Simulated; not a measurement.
**CH₅NSSi: one molecule under many settings**

Aim: run CH₅NSSi under a spread of inputs, and see what each costs and gives.

Program: an electronic-structure code, Gaussian basis. Level of theory: the settings change from run to run. These are calculated values, not measurements.

**1. The geometry**

An earlier PBE0-D4 in a triple-zeta def2 set relaxation fixed the geometry.

SMILES `S[SiH]1CN1`, 9 atoms, charge 0, spin multiplicity 1.

Atoms are counted from 1 here; the program's logs count them from 0.

Bond lengths: S1–Si2 2.115 Å, S1–H5 1.344 Å, Si2–C3 1.826 Å, Si2–N4 1.701 Å, Si2–H6 1.479 Å, C3–N4 1.504 Å, C3–H7 1.088 Å, C3–H8 1.091 Å, N4–H9 1.008 Å. Angles: Si2–S1–H5 93.1°, S1–Si2–C3 128.1°, S1–Si2–N4 119.2°, S1–Si2–H6 107.2°, C3–Si2–N4 50.3°, C3–Si2–H6 119.7°, N4–Si2–H6 122.6°, Si2–C3–N4 60.6°, Si2–C3–H7 124.3°, Si2–C3–H8 117.9°, N4–C3–H7 114.1°, N4–C3–H8 117.0°, H7–C3–H8 112.6°, Si2–N4–C3 69.1°, Si2–N4–H9 131.1°, C3–N4–H9 118.6°.

As a file:

```
atom     x (Å)     y (Å)     z (Å)
  S1  -0.59565   1.19328  -2.13682
 Si2   0.34423   0.66388  -0.31746
  C3   0.42222  -0.97960   0.47333
  N4  -0.59668   0.02039   0.94567
  H5  -1.53475   0.23902  -2.01521
  H6   1.42945   1.64103  -0.08459
  H7  -0.00705  -1.88484   0.04958
  H8   1.25926  -1.18580   1.14122
  H9  -0.63253   0.24623   1.92708
```

**2. wB97/def2-mTZVPP**

This run has multiplicity 3, atoms shaken by 0.15 Å.

File in.yaml:

```yaml
crystal:
  periodic: [false, false, false]
  atoms:
    - {symbol: S, position_ang: [-0.720079, 1.279213, -2.164283]}
    - {symbol: Si, position_ang: [0.256047, 0.607621, -0.500602]}
    - {symbol: C, position_ang: [0.312881, -0.666087, 0.495729]}
    - {symbol: N, position_ang: [-0.524280, -0.031667, 0.712298]}
    - {symbol: H, position_ang: [-1.422239, 0.178611, -2.029945]}
    - {symbol: H, position_ang: [1.360945, 1.668776, -0.024773]}
    - {symbol: H, position_ang: [-0.040138, -1.719571, 0.012697]}
    - {symbol: H, position_ang: [1.193567, -0.793159, 1.171221]}
    - {symbol: H, position_ang: [-0.758534, 0.227005, 2.076764]}
basis:
  gaussian: {orbitals: def2-mTZVPP}
magnetization: {spin_polarized: true, initial_magnetization: 2}
hamiltonian: {xc: {name: wB97}}
output: {forces: true}
```

Command:

```console
$ dft run in.yaml --threads 2 --pin off --events-out ev --progress --plain --max-ram 4352MiB
```

Standard output, cut to the lines that bear on the results:

```text
Functional definition: wB97
  name "wB97"
  cite "Chai & Head-Gordon, J. Chem. Phys. 128, 084106 (2008) doi:10.1063/1.2834918"
  cite "Becke, J. Chem. Phys. 107, 8554 (1997) doi:10.1063/1.475007"
[...]
  # The coefficients of nought are those of the uniform gas.
[...]
      + integral(e_c_pw_opposite_spin*poly(b97_u_opposite, 1, cos1, cos2, cos3, cos4))
1120 factors; their error is unknown
433 factors; integrals over basis functions are off by at most 2.1e-5 eV
[...]
mean field -21309.99563502 eV, -783.1278951532 hartree, gradient 3.3e-5 eV, S^2 2.021165; 4 other end points of the search recorded, 0 dependent functions left out
[...]
reference -21309.99562901 eV, -783.1278949324 hartree; 25, 23 occupied and 97, 99 virtual orbitals, 1120 factors
Total energy: -21309.99562901 eV, -783.1278949324 hartree
Atom 0 at    -0.720079     1.279213    -2.164283 Å, force     0.022570     0.415623    -0.867919 eV/Å
Atom 1 at     0.256047     0.607621    -0.500602 Å, force     4.454539     9.526263    -7.008837 eV/Å
Atom 2 at     0.312881    -0.666087     0.495729 Å, force    22.311132   -25.301136    -2.217714 eV/Å
Atom 3 at    -0.524280    -0.031667     0.712298 Å, force   -25.781879    16.480767     9.126001 eV/Å
Atom 4 at    -1.422239     0.178611    -2.029945 Å, force    -0.954788    -0.690282    -0.350058 eV/Å
Atom 5 at     1.360945     1.668776    -0.024773 Å, force    -1.416232    -0.871458    -0.615644 eV/Å
Atom 6 at    -0.040138    -1.719571     0.012697 Å, force     1.420024     0.685075    -0.334267 eV/Å
Atom 7 at     1.193567    -0.793159     1.171221 Å, force     0.021937    -0.951252     0.496326 eV/Å
Atom 8 at    -0.758534     0.227005     2.076764 Å, force    -0.077303     0.706401     1.772113 eV/Å
Dipole moment:     0.035876    -0.312481    -0.562567 e Å
```

Wall time 26 s (2 threads of Intel Xeon Platinum 8259CL at 2.50GHz, shared host); peak memory 0.48 GiB.

Largest force 33.806 eV/Å, dipole 3.10 D, ⟨S²⟩ 2.021.

**3. CCSD/STO-3G**

Set apart from the defaults: atoms shaken by 0.08 Å, a grid of angular degree 23, high accuracy.

File in.yaml:

```yaml
crystal:
  periodic: [false, false, false]
  atoms:
    - {symbol: S, position_ang: [-0.535008, 1.285560, -2.064902]}
    - {symbol: Si, position_ang: [0.352687, 0.624566, -0.582923]}
    - {symbol: C, position_ang: [0.385250, -1.054235, 0.525438]}
    - {symbol: N, position_ang: [-0.520091, 0.020778, 0.961948]}
    - {symbol: H, position_ang: [-1.513265, 0.200411, -1.995902]}
    - {symbol: H, position_ang: [1.444015, 1.659125, -0.028379]}
    - {symbol: H, position_ang: [-0.052840, -1.734577, 0.110320]}
    - {symbol: H, position_ang: [1.383245, -1.191034, 1.159211]}
    - {symbol: H, position_ang: [-0.744447, 0.276632, 1.950760]}
basis:
  gaussian: {orbitals: STO-3G, final_grid: {core_spheres: 8, valence_spheres: 7, degree: 23}}
hamiltonian: {xc: {name: HF}}
correlation: {method: ccsd}
accuracy: high
```

Launched as before.

Standard output, cut to the lines that bear on the results:

```text
Functional definition: HF
  name "HF"
  cite "Fock, Z. Phys. 61, 126 (1930) doi:10.1007/BF01340294"
  parent pbe
[...]
675 factors; integrals over basis functions are off by at most 2.4e-8 eV
[...]
mean field -21024.46056977 eV, -772.6346750478 hartree, gradient 1.8e-8 eV, S^2 0.000000; 0 other end points of the search recorded, 0 dependent functions left out
12 core orbitals not correlated: weight in the atoms' cores, before any rotation towards them, 0.999 or more for the frozen orbitals, at most 0.000 for the correlated occupied ones
reference -21024.46056977 eV, -772.6346750478 hartree; 12, 12 occupied and 9, 9 virtual orbitals, 675 factors
second order -4.82529000 eV of doubles, -0.00000000 eV of singles
cycle   1  -5.74923179 eV  change   -9.2e-1 eV  update   9.3e-2
[...]
cycle  23  -6.28917858 eV  change   -2.0e-9 eV  update   2.5e-9
Total energy: -21030.74974835 eV, -772.8657980978 hartree
```

It took 0.85 s on 2 threads of Intel Xeon Platinum 8259CL at 2.50GHz, shared host.

T1 0.011.

**4. PBE-QIDH/def2-mTZVPP**

Set apart from the defaults: coordinates scaled by 0.96, a point charge of 1.00 e beside it.

File in.yaml:

```yaml
crystal:
  periodic: [false, false, false]
  atoms:
    - {symbol: S, position_ang: [-0.571821, 1.145547, -2.051352]}
    - {symbol: Si, position_ang: [0.330456, 0.637325, -0.304760]}
    - {symbol: C, position_ang: [0.405334, -0.940415, 0.454401]}
    - {symbol: N, position_ang: [-0.572814, 0.019571, 0.907847]}
    - {symbol: H, position_ang: [-1.473359, 0.229463, -1.934599]}
    - {symbol: H, position_ang: [1.372274, 1.575389, -0.081210]}
    - {symbol: H, position_ang: [-0.006765, -1.809444, 0.047593]}
    - {symbol: H, position_ang: [1.208887, -1.138365, 1.095569]}
    - {symbol: H, position_ang: [-0.607230, 0.236385, 1.850000]}
basis:
  gaussian: {orbitals: def2-mTZVPP, point_charges: [{charge: 1.00, position_ang: [6.155, -0.012, 0.209]}]}
hamiltonian: {xc: {name: PBE-QIDH}}
```

Same command.

Standard output, cut to the lines that bear on the results:

```text
Functional definition: PBE-QIDH
  name "PBE-QIDH"
  cite "Brémond, Sancho-García, Pérez-Jiménez & Adamo, J. Chem. Phys. 141, 031101 (2014) doi:10.1063/1.4890314"
  cite "Perdew, Burke & Ernzerhof, Phys. Rev. Lett. 77, 3865 (1996) doi:10.1103/PhysRevLett.77.3865"
[...]
1121 factors; integrals over basis functions are off by at most 1.3e-3 eV
[...]
mean field -21300.13906761 eV, -782.7656729818 hartree, gradient 6.0e-6 eV, S^2 0.000000; 0 other end points of the search recorded, 0 dependent functions left out
12 core orbitals not correlated: weight in the atoms' cores, before any rotation towards them, 1.000 or more for the frozen orbitals, at most 0.000 for the correlated occupied ones
reference -21300.13907791 eV, -782.7656733604 hartree; 12, 12 occupied and 98, 98 virtual orbitals, 1121 factors
second order -17.79374578 eV of doubles, -0.00000000 eV of singles
Total energy: -21306.07032650 eV, -782.9836427259 hartree
```

Run time: 4.2 s. Hardware: 2 threads of Intel Xeon Platinum 8259CL at 2.50GHz, shared host; peak memory 0.26 GiB.

**5. r2SCAN0/ANO-RCC-VTZP**

This run has charge -1, multiplicity 2, D3(BJ) dispersion, the search for lower states set to full.

File in.yaml:

```yaml
crystal:
  periodic: [false, false, false]
  atoms:
    - {symbol: S, position_ang: [-0.595647, 1.193278, -2.136825]}
    - {symbol: Si, position_ang: [0.344225, 0.663880, -0.317458]}
    - {symbol: C, position_ang: [0.422223, -0.979599, 0.473334]}
    - {symbol: N, position_ang: [-0.596681, 0.020386, 0.945674]}
    - {symbol: H, position_ang: [-1.534749, 0.239024, -2.015207]}
    - {symbol: H, position_ang: [1.429452, 1.641030, -0.084594]}
    - {symbol: H, position_ang: [-0.007047, -1.884838, 0.049576]}
    - {symbol: H, position_ang: [1.259257, -1.185797, 1.141218]}
    - {symbol: H, position_ang: [-0.632532, 0.246234, 1.927083]}
basis:
  gaussian: {orbitals: ANO-RCC-VTZP}
total_charge: -1
magnetization: {spin_polarized: true, initial_magnetization: 1}
hamiltonian: {xc: {name: r2SCAN0}, dispersion: d3bj}
scf: {lower_state_search: full}
```

Launched as before.

Standard output, cut to the lines that bear on the results:

```text
Warning: the engine holds no damping parameters fitted to this dispersion correction and functional, so the run takes those fitted to r2scan0 beside the three-body term, which d3bj leaves out (hamiltonian.dispersion, under Limitations)
Functional definition: r2SCAN0
  name "r2SCAN0"
  cite "Bursch, Neugebauer, Ehlert & Grimme, J. Chem. Phys. 156, 134105 (2022) doi:10.1063/5.0086040"
  cite "Furness, Kaplan, Ning, Perdew & Sun, J. Phys. Chem. Lett. 11, 8208 (2020) doi:10.1021/acs.jpclett.0c02405"
  cite "Furness, Kaplan, Ning, Perdew & Sun, J. Phys. Chem. Lett. 11, 9248 (2020) doi:10.1021/acs.jpclett.0c03077"
  parent r2scan
[...]
1468 factors; their error is unknown
[...]
mean field -21366.37311167 eV, -785.1997292060 hartree, gradient 5.6e-6 eV, S^2 0.750405; 15 other end points of the search recorded, 0 dependent functions left out
reference -21366.37314238 eV, -785.1997303346 hartree; 25, 24 occupied and 173, 174 virtual orbitals, 1468 factors
Total energy: -21366.43977716 eV, -785.2021791175 hartree
Relativity: scalar
```

Wall time 3.3 min (2 threads of Intel Xeon Platinum 8259CL at 2.50GHz, shared host); peak memory 1.2 GiB.

⟨S²⟩ 0.750.

**6. B2GP-PLYP/STO-3G**

This run has a grid of angular degree 23.

Edit in.yaml of step 5 so:

```diff
@@ -13,6 +13,4 @@
 basis:
-  gaussian: {orbitals: ANO-RCC-VTZP}
-total_charge: -1
-magnetization: {spin_polarized: true, initial_magnetization: 1}
-hamiltonian: {xc: {name: r2SCAN0}, dispersion: d3bj}
-scf: {lower_state_search: full}
+  gaussian: {orbitals: STO-3G, final_grid: {core_spheres: 8, valence_spheres: 7, degree: 23}}
+hamiltonian: {xc: {name: B2GP-PLYP}}
+output: {forces: true}
```

Launched as before.

Standard output, cut to the lines that bear on the results:

```text
Functional definition: B2GP-PLYP
  name "B2GP-PLYP"
  cite "Karton, Tarnopolsky, Lamère, Schatz & Martin, J. Phys. Chem. A 112, 12868 (2008) doi:10.1021/jp801805p"
  cite "Becke, Phys. Rev. A 38, 3098 (1988) doi:10.1103/PhysRevA.38.3098"
  cite "Lee, Yang & Parr, Phys. Rev. B 37, 785 (1988) doi:10.1103/PhysRevB.37.785"
[...]
402 factors; integrals over basis functions are off by at most 3.0e-5 eV
[...]
mean field -21058.35138611 eV, -773.8801395762 hartree, gradient 5.0e-6 eV, S^2 0.000000; 0 other end points of the search recorded, 0 dependent functions left out
12 core orbitals not correlated: weight in the atoms' cores, before any rotation towards them, 0.999 or more for the frozen orbitals, at most 0.000 for the correlated occupied ones
reference -21058.35144478 eV, -773.8801417325 hartree; 12, 12 occupied and 9, 9 virtual orbitals, 402 factors
second order -5.39018083 eV of doubles, -0.00000000 eV of singles
[...]
Total energy: -21060.29190988 eV, -773.9514525095 hartree
Atom 0 at    -0.595647     1.193278    -2.136825 Å, force     0.037518    -0.068675     0.154685 eV/Å
Atom 1 at     0.344225     0.663880    -0.317458 Å, force     1.344438     1.313164    -0.695537 eV/Å
Atom 2 at     0.422223    -0.979599     0.473334 Å, force     0.226451     0.453214    -0.045395 eV/Å
Atom 3 at    -0.596681     0.020386     0.945674 Å, force    -1.353981    -0.643973    -1.196026 eV/Å
Atom 4 at    -1.534749     0.239024    -2.015207 Å, force    -0.165692    -0.099462    -0.073785 eV/Å
Atom 5 at     1.429452     1.641030    -0.084594 Å, force    -0.610516    -0.764795     0.009431 eV/Å
Atom 6 at    -0.007047    -1.884838     0.049576 Å, force    -0.072701    -0.449788    -0.179559 eV/Å
Atom 7 at     1.259257    -1.185797     1.141218 Å, force     0.287954    -0.237342     0.217671 eV/Å
Atom 8 at    -0.632532     0.246234     1.927083 Å, force     0.306528     0.497656     1.808515 eV/Å
Dipole moment:     0.204273     0.045359     0.113924 e Å
```

Wall time 1.4 s (2 threads of Intel Xeon Platinum 8259CL at 2.50GHz, shared host).

Largest force 2.004 eV/Å, dipole 1.14 D.

(Part 1 of 2 ends here.)
